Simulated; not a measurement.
# LaSc3S: a trial structure relaxed, part 4 of 4

Aim: relax a trial structure of LaSc3S and see where it ends.

DFT PBE, scalar-relativistic, plane waves, PAW.

## (6) Variant: dispersion d3bj, accuracy high

Contents of input.yaml:

```yaml
crystal:
  lattice:
    - [5.1877348807, 0.0, 0.0]
    - [0.0, 5.1877348807, 0.0]
    - [0.0, 0.0, 5.1877348807]
  atoms:
    - { symbol: La, position: [0.5, 0.5, 0.5] }
    - { symbol: Sc, position: [0.0, 0.5, 0.5] }
    - { symbol: Sc, position: [0.5, 0.5, 0.0] }
    - { symbol: Sc, position: [0.5, 0.0, 0.5] }
    - { symbol: S, position: [0.0, 0.0, 0.0] }
basis:
  ecutwfc: 420
kpoints:
  mp_grid: { grid: [8, 8, 8] }
hamiltonian:
  xc: pbe
  dispersion: d3bj
scf:
  occupations: { method: gaussian, width: 0.1 }
output:
  forces: true
  eigenvalues: true
  stress: true
relax:
  adjacent_minimum: "off"
  f_tol: 0.01
  max_steps: 80
  cell: { stress_tol: 0.05 }
accuracy: high
```

Started as:

```bash
$ dft run input.yaml --threads 1 --pin off --max-ram 2048MiB --backend cpu --events-out ev --progress --plain --runs-dir out
```

Output:

```text
Warning: RAYON_NUM_THREADS=1 ignored (pool sized by the plan → 1); use --threads N
Engine: dft, aarch64-unknown-linux-gnu
Pseudopotentials: kind: paw
Pseudopotential: La, paw, valence charge 11, recommended cutoff 420 eV (normal), La.paw
Pseudopotential: Sc, paw, valence charge 11, recommended cutoff 420 eV (normal), Sc.paw
Pseudopotential: S, paw, valence charge 6, recommended cutoff 420 eV (normal), S.paw
Functional definition: PBE
  parameter kappa = 0.804
  parameter beta = 0.06672455060314922
  exchange = pbe_x(kappa = kappa, mu = beta*pi^2/3)
  correlation = pbe_c(beta = beta)
Crystal: 5 atoms, lattice volume = 139.615 Å³
Basis set: ecut = 420 eV, 2777 PW (Γ), exchange–correlation on 90×90×90 points (8 copies of the dense FFT grid, shifted against one another)
Bands: 30, of which v1, the nominal top of the filled ones, is band 25 counted from 1 (24 counted from 0)
Symmetry: 48 space group operations
Space group: Pm-3m (ITA 221), of the structure as read, at distance tolerance 5.2e-5 Å
k-points: 35 of 512
Non-local potential: La, projectors of the file, l = 0: 3, l = 1: 2, l = 2: 2, l = 3: 3
Non-local potential: Sc, projectors of the file, l = 0: 3, l = 1: 2, l = 2: 3, l = 3: 1
Non-local potential: S, projectors of the file, l = 0: 2, l = 1: 2, l = 2: 2
PAW form: soft (Blöchl's): semilocal exchange-correlation on the pseudo side does not see the compensation charge
PAW one-centre angular grid: La, 590 points (default); XC on 64 Gauss nodes
PAW one-centre angular grid: Sc, 590 points (default); XC on 64 Gauss nodes
PAW one-centre angular grid: S, 110 points (default); XC on 64 Gauss nodes
Initial density: superposition of atomic densities (neutral atoms: chi_scale 0, normalization atom), corrected by the library's trained network
Initial wavefunctions: pseudopotential atomic-orbital guess
Functional: x = pbe(κ = 0.804, μ = 0.2195149727645171), c = pbe(β = 0.06672455060314922)
SCF iter   1: F=—  HF=-13556.331222 eV  |F-HF|=—  |Δ(HF+E_count)|=         —  Δρ=7.74e-3  dr2=1.01e-1  ethr=1.77e-3  ⟨swp⟩=5.4  Hψ=4749  notcnv=0
preconditioner: auto → Kerker (q_TF=auto, 2.299 Å⁻¹)  [metal: Δε(μ)=0.026 eV  Ē_g=3.555 eV  σ=0.100 eV  W_gap=0.14  n_scr=26 (ndim 8)  ℏωp=13.3 eV  f_vac=0.000  D(μ)=5.04/eV (n_scr^D=32)]
SCF iter   2: F=—  HF=-13556.317962 eV  |F-HF|=—  |Δ(HF+E_count)|=   1.33e-2  Δρ=3.30e-3  dr2=1.21e-2  ethr=2.02e-4  ⟨swp⟩=2.7  Hψ=1898  notcnv=0
SCF iter   3: F=—  HF=-13556.320272 eV  |F-HF|=—  |Δ(HF+E_count)|=   2.31e-3  Δρ=1.52e-3  dr2=2.95e-3  ethr=2.42e-5  ⟨swp⟩=2.1  Hψ=1514  notcnv=0
SCF iter   4: F=—  HF=-13556.321214 eV  |F-HF|=—  |Δ(HF+E_count)|=   9.42e-4  Δρ=2.54e-4  dr2=1.90e-4  ethr=5.90e-6  ⟨swp⟩=2.1  Hψ=1547  notcnv=0
SCF iter   5: F=—  HF=-13556.321230 eV  |F-HF|=—  |Δ(HF+E_count)|=   1.54e-5  Δρ=5.78e-5  dr2=8.64e-6  ethr=3.81e-7  ⟨swp⟩=2.0  Hψ=1528  notcnv=0
SCF iter   6: F=—  HF=-13556.321238 eV  |F-HF|=—  |Δ(HF+E_count)|=   8.23e-6  Δρ=1.98e-5  dr2=8.35e-7  ethr=1.73e-8  ⟨swp⟩=2.0  Hψ=1804  notcnv=0
SCF iter   7: F=-13556.321238 eV  HF=-13556.321238 eV  |F-HF|=2.77e-8  |Δ(HF+E_count)|=   2.88e-7  Δρ=5.51e-6  dr2=6.06e-8  ethr=2.00e-10  ⟨swp⟩=8.0  Hψ=5008  notcnv=0
SCF 1 converged in 7 iterations: F = -13556.321238 eV  dr2 = 6.06e-8
relax step   1: F+E_penalty+E_count = -13556.32123808 eV  Δ(F+E_penalty+E_count) = +0.000e0 eV  max|allowed force component| = 4.231e-29 eV/Å  Δτ_max = 0.0000 Å  P = -1.385 GPa  Ω = 139.615 Å³  (7 SCF iters, dr2 threshold 1.00e-7 eV, accepted)
Crystal: 5 atoms, lattice volume = 135.208 Å³
Basis set: ecut = 420 eV, 2601 PW (Γ), exchange–correlation on 90×90×90 points (8 copies of the dense FFT grid, shifted against one another)
Initial density: handed on by an earlier stage of this run
Initial wavefunctions: those handed on with the density
iter 1 solved again at ethr=4.06e-4 eV; its pass at ethr=3.10e-3 eV (dr2=2.03e-1 eV) is discarded
SCF iter   1: F=—  HF=-13556.379839 eV  |F-HF|=—  |Δ(HF+E_count)|=         —  Δρ=6.18e-3  dr2=2.05e-1  ethr=4.06e-4  ⟨swp⟩=1.0  Hψ=5878  notcnv=0
preconditioner: auto → Kerker (q_TF=auto, 2.311 Å⁻¹)  [metal: Δε(μ)=0.029 eV  Ē_g=3.523 eV  σ=0.100 eV  W_gap=0.16  n_scr=26 (ndim 8)  ℏωp=13.5 eV  f_vac=0.000  D(μ)=6.67/eV (n_scr^D=56)]
SCF iter   2: F=—  HF=-13556.354921 eV  |F-HF|=—  |Δ(HF+E_count)|=   2.49e-2  Δρ=2.87e-3  dr2=5.36e-2  ethr=4.06e-4  ⟨swp⟩=2.0  Hψ=1280  notcnv=0
SCF iter   3: F=—  HF=-13556.345560 eV  |F-HF|=—  |Δ(HF+E_count)|=   9.36e-3  Δρ=8.36e-4  dr2=2.39e-3  ethr=1.07e-4  ⟨swp⟩=2.0  Hψ=1445  notcnv=0
SCF iter   4: F=—  HF=-13556.345068 eV  |F-HF|=—  |Δ(HF+E_count)|=   4.92e-4  Δρ=3.36e-4  dr2=2.29e-4  ethr=4.78e-6  ⟨swp⟩=2.0  Hψ=1658  notcnv=0
SCF iter   5: F=—  HF=-13556.345048 eV  |F-HF|=—  |Δ(HF+E_count)|=   1.98e-5  Δρ=1.21e-4  dr2=1.92e-5  ethr=4.58e-7  ⟨swp⟩=2.2  Hψ=1870  notcnv=0
SCF iter   6: F=—  HF=-13556.345058 eV  |F-HF|=—  |Δ(HF+E_count)|=   9.51e-6  Δρ=2.93e-5  dr2=1.41e-6  ethr=3.84e-8  ⟨swp⟩=2.0  Hψ=1478  notcnv=0
SCF iter   7: F=-13556.345058 eV  HF=-13556.345058 eV  |F-HF|=6.02e-8  |Δ(HF+E_count)|=   6.97e-7  Δρ=8.14e-6  dr2=1.22e-7  ethr=1.00e-9  ⟨swp⟩=7.9  Hψ=5225  notcnv=0
SCF 2 converged in 7 iterations: F = -13556.345058 eV  dr2 = 1.22e-7
relax step   2: F+E_penalty+E_count = -13556.34505841 eV  Δ(F+E_penalty+E_count) = -2.382e-2 eV  max|allowed force component| = 7.770e-30 eV/Å  Δτ_max = 0.0000 Å  P = -0.289 GPa  Ω = 135.208 Å³  energy of the carried Pulay correction = +5.139e-4 eV  (7 SCF iters, dr2 threshold 5.00e-7 eV, accepted)
Crystal: 5 atoms, lattice volume = 134.094 Å³
iter 1 solved again at ethr=2.80e-5 eV; its pass at ethr=3.10e-3 eV (dr2=1.40e-2 eV) is discarded
SCF iter   1: F=—  HF=-13556.348599 eV  |F-HF|=—  |Δ(HF+E_count)|=         —  Δρ=1.61e-3  dr2=1.37e-2  ethr=2.80e-5  ⟨swp⟩=1.0  Hψ=4932  notcnv=0
preconditioner: auto → Kerker (q_TF=auto, 2.315 Å⁻¹)  [metal: Δε(μ)=0.022 eV  Ē_g=3.606 eV  σ=0.100 eV  W_gap=0.12  n_scr=26 (ndim 8)  ℏωp=13.6 eV  f_vac=0.000  D(μ)=6.49/eV (n_scr^D=56)]
SCF iter   2: F=—  HF=-13556.346900 eV  |F-HF|=—  |Δ(HF+E_count)|=   1.70e-3  Δρ=7.63e-4  dr2=3.73e-3  ethr=2.75e-5  ⟨swp⟩=1.6  Hψ=1085  notcnv=0
SCF iter   3: F=—  HF=-13556.346233 eV  |F-HF|=—  |Δ(HF+E_count)|=   6.66e-4  Δρ=2.06e-4  dr2=1.39e-4  ethr=7.46e-6  ⟨swp⟩=2.0  Hψ=1465  notcnv=0
SCF iter   4: F=—  HF=-13556.346206 eV  |F-HF|=—  |Δ(HF+E_count)|=   2.73e-5  Δρ=5.47e-5  dr2=5.75e-6  ethr=2.79e-7  ⟨swp⟩=2.0  Hψ=1807  notcnv=0
SCF iter   5: F=—  HF=-13556.346207 eV  |F-HF|=—  |Δ(HF+E_count)|=   1.12e-6  Δρ=1.68e-5  dr2=4.01e-7  ethr=1.15e-8  ⟨swp⟩=2.0  Hψ=1470  notcnv=0
SCF iter   6: F=-13556.346207 eV  HF=-13556.346207 eV  |F-HF|=2.06e-8  |Δ(HF+E_count)|=   1.95e-7  Δρ=6.30e-6  dr2=6.40e-8  ethr=4.16e-10  ⟨swp⟩=7.5  Hψ=5027  notcnv=0
SCF 3 converged in 6 iterations: F = -13556.346207 eV  dr2 = 6.40e-8
relax step   3: F+E_penalty+E_count = -13556.34620732 eV  Δ(F+E_penalty+E_count) = -1.149e-3 eV  max|allowed force component| = 9.019e-30 eV/Å  Δτ_max = 0.0000 Å  P = -0.004 GPa  Ω = 134.094 Å³  energy of the carried Pulay correction = +6.463e-4 eV  (6 SCF iters, dr2 threshold 2.08e-7 eV, accepted)
Initial wavefunctions: pseudopotential atomic-orbital guess (no wavefunctions were taken with the density)
iter 1 solved again at ethr=2.69e-7 eV; its pass at ethr=3.10e-3 eV (dr2=1.35e-4 eV) is discarded
SCF iter   1: F=—  HF=-13556.345519 eV  |F-HF|=—  |Δ(HF+E_count)|=         —  Δρ=5.07e-5  dr2=5.02e-7  ethr=2.69e-7  ⟨swp⟩=3.6  Hψ=7959  notcnv=0
preconditioner: auto → Kerker (q_TF=auto, 2.315 Å⁻¹)  [metal: Δε(μ)=0.025 eV  Ē_g=3.632 eV  σ=0.100 eV  W_gap=0.14  n_scr=26 (ndim 8)  ℏωp=13.6 eV  f_vac=0.000  D(μ)=6.42/eV (n_scr^D=56)]
SCF iter   2: F=—  HF=-13556.345528 eV  |F-HF|=—  |Δ(HF+E_count)|=   8.86e-6  Δρ=2.68e-5  dr2=1.47e-7  ethr=1.00e-9  ⟨swp⟩=2.4  Hψ=1907  notcnv=0
SCF iter   3: F=—  HF=-13556.345529 eV  |F-HF|=—  |Δ(HF+E_count)|=   1.97e-7  Δρ=1.78e-6  dr2=3.02e-9  ethr=2.93e-10  ⟨swp⟩=2.9  Hψ=1980  notcnv=0
SCF iter   4: F=—  HF=-13556.345529 eV  |F-HF|=—  |Δ(HF+E_count)|=   1.54e-9  Δρ=5.86e-7  dr2=6.12e-10  ethr=6.04e-12  ⟨swp⟩=2.1  Hψ=1586  notcnv=0
SCF iter   5: F=—  HF=-13556.345529 eV  |F-HF|=—  |Δ(HF+E_count)|=  4.33e-10  Δρ=2.06e-7  dr2=8.67e-11  ethr=1.22e-12  ⟨swp⟩=2.0  Hψ=1552  notcnv=0
SCF iter   6: F=-13556.345529 eV  HF=-13556.345529 eV  |F-HF|=9.09e-12  |Δ(HF+E_count)|=  4.55e-11  Δρ=7.51e-8  dr2=1.65e-11  ethr=1.00e-12  ⟨swp⟩=5.0  Hψ=3975  notcnv=0
SCF 4 converged in 6 iterations: F = -13556.345529 eV  dr2 = 1.65e-11
relax step   4: F+E_penalty+E_count = -13556.34552856 eV  Δ(F+E_penalty+E_count) = +6.788e-4 eV  max|allowed force component| = 6.679e-30 eV/Å  Δτ_max = 0.0000 Å  P = -0.003 GPa  Ω = 134.094 Å³  stress off target by 3.22e-3 GPa  SCF on the basis re-selected at this cell (its energy is not comparable with the rows above)  (6 SCF iters)
basis re-selected at this cell: Δ(F+E_penalty+E_count) = +6.788e-4 eV, ΔP = +0.001 GPa vs the last step (what re-selecting the basis moved, of the pressure what is left beyond the Pulay correction that the steps carried, after the strain that the cell walked since its last selection, with what the two solves' SCF thresholds leave and, on support functions, any second-order correction that the steps lacked; it is no measure of the basis error at this ecutwfc). This SCF's stress stands 3.22e-3 GPa from its target on what of the cell is left free (relax.cell.stress_tol is 5.00e-2 GPa) and its largest allowed force component is 6.68e-30 eV/Å (relax.f_tol is 1.00e-2 eV/Å): within both
SCF converged after 6 iterations
Free energy (F): -13556.345529 eV
Harris-Foulkes:  -13556.345529 eV  (|F-HF|=9.09e-12)
Internal energy: -13556.313450 eV  (E = F + TS)
E sigma→0 (E₀):  -13556.329489 eV
Entropy (-TS):   -0.032079 eV (-6.416 meV/atom)
Fermi energy:    8.877541 eV
--- Per-component energies (eV) ---
  E_band       = -576.313748
  E_kinetic    = 1103.282657
  E_local      = -3703.900245  (includes V_loc(G=0)·N_el)
  E_nonlocal   = 382.047498
  E_hartree    = 1346.040399
  E_xc         = -553.512337
  E_vxc        = -628.338298  (∫ρ·V_xc dr)
  E_paw        = -8886.797873  (= ΣΔE_a)
  E_vpaw       = -421.486180  (= ΣTr[D̂ρ^β])
  E_aug_tail   = 0.000035  (compensation charges beyond the density's cutoff)
  E_ewald      = -3241.597100
  E_disp       = -1.876483  (pairwise vdW)
  E_smearing   = -0.032079  (= −TS)
  E_closure    = -0.000000  (closes the sum)
  Σ components = -13556.345529   (vs F -13556.345529, Δ=0.00e0)
--- Forces (eV/Å), atoms counted from 1 ---
  atom   1  La    -0.00000000    -0.00000000    -0.00000000
  atom   2  Sc    -0.00000000     0.00000000     0.00000000
  atom   3  Sc    -0.00000000     0.00000000    -0.00000000
  atom   4  Sc     0.00000000    -0.00000000     0.00000000
  atom   5  S      0.00000000     0.00000000     0.00000000
  max |Σ_I F_I| component: 9.93e-30 eV/Å
--- Stress (GPa, compression-positive) ---
       -0.003216       0.000000      -0.000000
        0.000000      -0.003216       0.000000
       -0.000000       0.000000      -0.003216
  P = ⅓ Tr σ = -0.0032 GPa (-0.032 kbar)
--- Band table (eV; the first three rows and the last of 35) ---
  k-point 0: bands = ["-40.7773", "-40.7494", "-40.7494", "-22.9316", "-19.6970", "-19.6970", "-19.6970", "-19.4552", "-19.4552", "-19.4552", "-19.4455", "-19.4455", "-19.4455", "-6.6411", "-6.6411", "-6.6411", "-3.2767", "6.4115", "6.4115", "6.4115", "6.5598", "6.7062", "6.7062", "6.7062", "7.4431", "7.4431", "8.8544", "8.8544", "10.4467", "10.6672"]
  k-point 1: bands = ["-40.7763", "-40.7503", "-40.7494", "-22.9651", "-19.6949", "-19.6949", "-19.6391", "-19.4560", "-19.4560", "-19.4554", "-19.4466", "-19.4466", "-19.4408", "-6.7457", "-6.6457", "-6.6457", "-3.2680", "5.9225", "6.2773", "6.2773", "6.7236", "6.9424", "6.9424", "7.0454", "7.4803", "7.6715", "8.8895", "9.0261", "10.3673", "10.5792"]
  k-point 2: bands = ["-40.7736", "-40.7526", "-40.7494", "-23.0417", "-19.6898", "-19.6898", "-19.5256", "-19.4586", "-19.4586", "-19.4557", "-19.4486", "-19.4486", "-19.4057", "-6.9928", "-6.6569", "-6.6569", "-3.2473", "5.4453", "6.1332", "6.1332", "6.7669", "7.3749", "7.3749", "7.5710", "7.5756", "8.1969", "8.9928", "9.4735", "10.1538", "10.3892"]
  k-point 34: bands = ["-40.7576", "-40.7576", "-40.7576", "-23.4970", "-19.5104", "-19.5104", "-19.5104", "-19.5038", "-19.5038", "-19.4194", "-19.4194", "-19.4194", "-18.7975", "-7.3902", "-7.3902", "-7.3902", "-3.1817", "5.6779", "5.6779", "5.6779", "8.3469", "8.3469", "8.3469", "9.1736", "9.1736", "9.1736", "9.2526", "9.9769", "9.9769", "9.9769"]
--- Relaxed structure (3 steps of the walk, 3 accepted, 1 SCFs on fresh bases) ---
  F+E_penalty+E_count = -13556.34552856 eV   max|allowed force component| = 6.679e-30 eV/Å   (the final SCF, on the basis selected at the relaxed cell)
  cell:  # Å, volume = 134.0944 Å³
    - [5.118431435522504, -9.950638046000717e-34, 3.2098832406453924e-34]
    - [-9.950638046000717e-34, 5.118431435522504, -6.419766481290787e-35]
    - [3.2098832406453924e-34, -6.419766481290787e-35, 5.118431435522504]
  atoms:
    - { symbol: La, position: [0.5, 0.5, 0.5] }
    - { symbol: Sc, position: [-9.281169858560465e-37, 0.5, 0.5] }
    - { symbol: Sc, position: [0.5, 0.5, 8.894454448028102e-37] }
    - { symbol: Sc, position: [0.5, 6.7675196886625195e-37, 0.5] }
    - { symbol: S, position: [1.144677615912265e-35, -1.063467379655542e-36, -1.4308470198891491e-36] }
```

Run time: 33 s. Hardware: 1 thread of Arm Neoverse V2, shared host; peak memory 0.5 GiB.

| run | ending | energy change | pressure (GPa) | gap (eV) | force (eV/Å) | cycles | time |
| --- | --- | --- | --- | --- | --- | --- | --- |
| step 5 | converged | 0 | 0.0 | 0.00 | 0.00 | - | 32 s |
| variant | converged | -364.3 meV/atom (offset of the dispersion model) | 0.0 | 0.00 | 0.00 | - | 33 s |

Changing the dispersion term and accuracy level moves the energy by -364.3 meV/atom, and the final volume goes from 142.73 to 134.09 Å³.

## (7) Summary of results

This closing draws on all 4 parts. Changes of volume or cell count from the first structure of part 1.

| quantity | value |
| --- | --- |
| symmetry at the end (tolerance 0.05 Å) | space group Pm-3m (No. 221) |
| conventional cell | a = 5.226 Å, b = 5.226 Å, c = 5.226 Å, α = 90.00°, β = 90.00°, γ = 90.00° |
| volume | 28.55 Å³/atom |
| energy over the elements | +1.01 eV/atom |
| gap on the mesh | none (metal) |

What this shows: The space group Pm-3m (No. 221) is kept, and the volume per atom grows by 42.9 % from the first guess. The formation energy is positive, so the separate elements lie lower. No finished test with a distortion of lower symmetry is shown, so the end may be a saddle point. The runs treat La without spin-orbit coupling. Other magnetic orders were not searched.
